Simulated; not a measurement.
# C6H5O−: a spread of methods and bases, part 2 of 2

Gaussian basis; the settings change from run to run.

## 9. BHLYP/6-31G

Set apart from the defaults: finite nuclei.

in.yaml reads:

```yaml
crystal:
  periodic: [false, false, false]
  atoms:
    - {symbol: O, position_ang: [-0.219955, -2.694619, -0.221895]}
    - {symbol: C, position_ang: [-0.117644, -1.441547, -0.118695]}
    - {symbol: C, position_ang: [-0.730908, -0.686354, 0.941322]}
    - {symbol: C, position_ang: [-0.612573, 0.685351, 1.044828]}
    - {symbol: C, position_ang: [0.116875, 1.431690, 0.117907]}
    - {symbol: C, position_ang: [0.728812, 0.738281, -0.927565]}
    - {symbol: C, position_ang: [0.623256, -0.632915, -1.049939]}
    - {symbol: H, position_ang: [-1.304515, -1.246694, 1.675544]}
    - {symbol: H, position_ang: [-1.102452, 1.196829, 1.872845]}
    - {symbol: H, position_ang: [0.204821, 2.509591, 0.206648]}
    - {symbol: H, position_ang: [1.305565, 1.291842, -1.667922]}
    - {symbol: H, position_ang: [1.108718, -1.151445, -1.873068]}
basis:
  gaussian: {orbitals: 6-31G, nuclear_model: gaussian}
total_charge: -1
hamiltonian: {xc: {name: BHLYP}}
output: {forces: true}
```

Command:

```
> dft run in.yaml --threads 2 --pin off --events-out ev --progress --plain --max-ram 32768MiB --backend cpu
```

The program printed, cut to the lines that bear on the results:

```text
Functional definition: BHLYP
  name "BHLYP"
  cite "Becke, J. Chem. Phys. 98, 1372 (1993) doi:10.1063/1.464304"
  cite "Becke, Phys. Rev. A 38, 3098 (1988) doi:10.1103/PhysRevA.38.3098"
  cite "Lee, Yang & Parr, Phys. Rev. B 37, 785 (1988) doi:10.1103/PhysRevB.37.785"
[...]
997 factors; integrals over basis functions are off by at most 2.1e-4 eV
[...]
mean field -8343.23359562 eV, -306.6081793920 hartree, gradient 4.4e-5 eV, S^2 0.000000; 0 other end points of the search recorded, 0 dependent functions left out
[...]
reference -8343.23373242 eV, -306.6081844196 hartree; 25, 25 occupied and 48, 48 virtual orbitals, 997 factors
Total energy: -8343.23373242 eV, -306.6081844196 hartree
Atom 0 at    -0.219955    -2.694619    -0.221895 Å, force    -0.114480    -1.403080    -0.115532 eV/Å
Atom 1 at    -0.117644    -1.441547    -0.118695 Å, force     0.117107     1.436892     0.118306 eV/Å
Atom 2 at    -0.730908    -0.686354     0.941322 Å, force    -0.143913    -0.147083     0.182771 eV/Å
Atom 3 at    -0.612573     0.685351     1.044828 Å, force    -0.141199     0.092470     0.227384 eV/Å
Atom 4 at     0.116875     1.431690     0.117907 Å, force     0.022781     0.278705     0.023016 eV/Å
Atom 5 at     0.728812     0.738281    -0.927565 Å, force     0.157004     0.104248    -0.211441 eV/Å
Atom 6 at     0.623256    -0.632915    -1.049939 Å, force     0.120782    -0.136530    -0.206160 eV/Å
Atom 7 at    -1.304515    -1.246694     1.675544 Å, force     0.152897     0.125148    -0.200516 eV/Å
Atom 8 at    -1.102452     1.196829     1.872845 Å, force     0.107105    -0.109579    -0.180455 eV/Å
Atom 9 at     0.204821     2.509591     0.206648 Å, force    -0.019200    -0.236282    -0.019431 eV/Å
Atom 10 at     1.305565     1.291842    -1.667922 Å, force    -0.125649    -0.118712     0.161717 eV/Å
Atom 11 at     1.108718    -1.151445    -1.873068 Å, force    -0.133233     0.113803     0.220342 eV/Å
Dipole moment:     0.080370     0.984788     0.081084 e Å
```

Wall time 2.6 s (2 threads of AMD EPYC 7R13, shared host).

Largest force 1.447 eV/Å.

## 10. B3LYP5/cc-pVTZ-DK

Set apart from the defaults: atoms shaken by 0.15 Å, high accuracy, the search for lower states set to light.

in.yaml reads:

```yaml
crystal:
  periodic: [false, false, false]
  atoms:
    - {symbol: O, position_ang: [-0.363902, -3.012842, -0.381132]}
    - {symbol: C, position_ang: [0.004784, -1.398765, -0.115440]}
    - {symbol: C, position_ang: [-0.970667, -0.286836, 0.830959]}
    - {symbol: C, position_ang: [-0.795308, 0.887489, 1.306010]}
    - {symbol: C, position_ang: [0.179877, 1.437611, 0.385593]}
    - {symbol: C, position_ang: [0.743006, 0.835626, -1.171140]}
    - {symbol: C, position_ang: [0.635257, -0.493931, -1.065899]}
    - {symbol: H, position_ang: [-1.306727, -1.119157, 1.752241]}
    - {symbol: H, position_ang: [-1.111994, 1.024330, 1.664764]}
    - {symbol: H, position_ang: [0.181393, 2.501976, 0.270554]}
    - {symbol: H, position_ang: [1.140821, 1.322244, -1.716193]}
    - {symbol: H, position_ang: [1.306711, -1.232254, -1.797964]}
basis:
  gaussian: {orbitals: cc-pVTZ-DK}
total_charge: -1
hamiltonian: {xc: {name: B3LYP5}}
accuracy: high
scf: {lower_state_search: light}
output: {forces: true}
```

Command:

```
> dft run in.yaml --threads 2 --pin off --events-out ev --progress --plain --max-ram 32768MiB --backend cuda --devices 0, --max-vram 18GiB
```

The program printed, cut to the lines that bear on the results:

```text
Functional definition: B3LYP5
  name "B3LYP5"
  cite "Stephens, Devlin, Chabalowski & Frisch, J. Phys. Chem. 98, 11623 (1994) doi:10.1021/j100096a001"
  cite "Becke, Phys. Rev. A 38, 3098 (1988) doi:10.1103/PhysRevA.38.3098"
  cite "Lee, Yang & Parr, Phys. Rev. B 37, 785 (1988) doi:10.1103/PhysRevB.37.785"
  cite "Vosko, Wilk & Nusair, Can. J. Phys. 58, 1200 (1980) doi:10.1139/p80-159"
[...]
5003 factors; integrals over basis functions are off by at most 2.8e-8 eV
[...]
mean field -8317.46928533 eV, -305.6613584528 hartree, gradient 1.7e-8 eV, S^2 0.000000; 0 other end points of the search recorded, 0 dependent functions left out
[...]
reference -8317.46933012 eV, -305.6613600987 hartree; 25, 25 occupied and 255, 255 virtual orbitals, 5003 factors
Total energy: -8317.46933012 eV, -305.6613600987 hartree
Relativity: scalar
[...]
Atom 2 at    -0.970667    -0.286836     0.830959 Å, force     0.351290   -13.674078     1.930867 eV/Å
Atom 3 at    -0.795308     0.887489     1.306010 Å, force   106.956180   -43.527464  -122.827526 eV/Å
Atom 4 at     0.179877     1.437611     0.385593 Å, force    -0.114842     2.481590    -3.208774 eV/Å
Atom 5 at     0.743006     0.835626    -1.171140 Å, force   -11.474739    -9.981676    19.359733 eV/Å
Atom 6 at     0.635257    -0.493931    -1.065899 Å, force     2.565531    -6.369765    -2.504674 eV/Å
Atom 7 at    -1.306727    -1.119157     1.752241 Å, force    -0.426184     2.025480    -2.508435 eV/Å
Atom 8 at    -1.111994     1.024330     1.664764 Å, force  -103.237268    47.768532   119.783678 eV/Å
Atom 9 at     0.181393     2.501976     0.270554 Å, force     0.404452     0.912873     0.324977 eV/Å
Atom 10 at     1.140821     1.322244    -1.716193 Å, force     9.114973    11.136944   -12.058754 eV/Å
Atom 11 at     1.306711    -1.232254    -1.797964 Å, force    -1.639677     1.982971     1.006345 eV/Å
Dipole moment:     0.200916     1.255684     0.028174 e Å
```

Wall time 13 s (1 × H100 (card shared with other runs) with 2 threads of AMD EPYC 7R13, shared host); peak host memory 1.3 GiB.

Largest force 168.585 eV/Å.

## 11. All runs side by side

```tsv
level	charge	multiplicity	geometry	functions	energy (eV)	time
revPBE/pcseg-2	-1	1	relaxed	280	-8352.167	11 s
r2SCAN0/def2-TZVP	-1	1	relaxed	247	-8348.587	8.5 s
B97/aug-cc-pVDZ	-1	1	relaxed	206	-8349.536	16 s
LC-wPBE/6-31++G**	-2	2	relaxed	163	-8342.270	34 s
PBE-QIDH/def2-mTZVPP	-1	1	relaxed	163	-8341.085	17 s
LC-wPBE/cc-pVTZ	-2	2	shaken	280	-8330.300	8.5 s
B2GP-PLYP/def2-mTZVPP	-1	1	relaxed	163	-8343.605	17 s
BHLYP/6-31G	-1	1	relaxed	73	-8343.234	2.6 s
B3LYP5/cc-pVTZ-DK	-1	1	shaken	280	-8317.469	13 s
```

## 12. What came out

This closing draws on all 2 parts.

```
                                         quantity                    value
                                             runs                        9
                                         quickest       BHLYP/6-31G, 2.6 s
                                          slowest  LC-wPBE/6-31++G**, 34 s
spread of total energies, same state and geometry                  11.1 eV
```

In words: LC-wPBE/6-31++G** took 13 times as long as BHLYP/6-31G. The jobs differ in tasks and options as well as level. The totals spread over 11 eV; they can't be compared across methods or bases. At the PBE0-D4/def2-TZVPD geometry and in the same state, runs without warnings or point charges leave forces up to 1.45 eV/Å (BHLYP/6-31G), against 168.6 eV/Å where the atoms were moved.
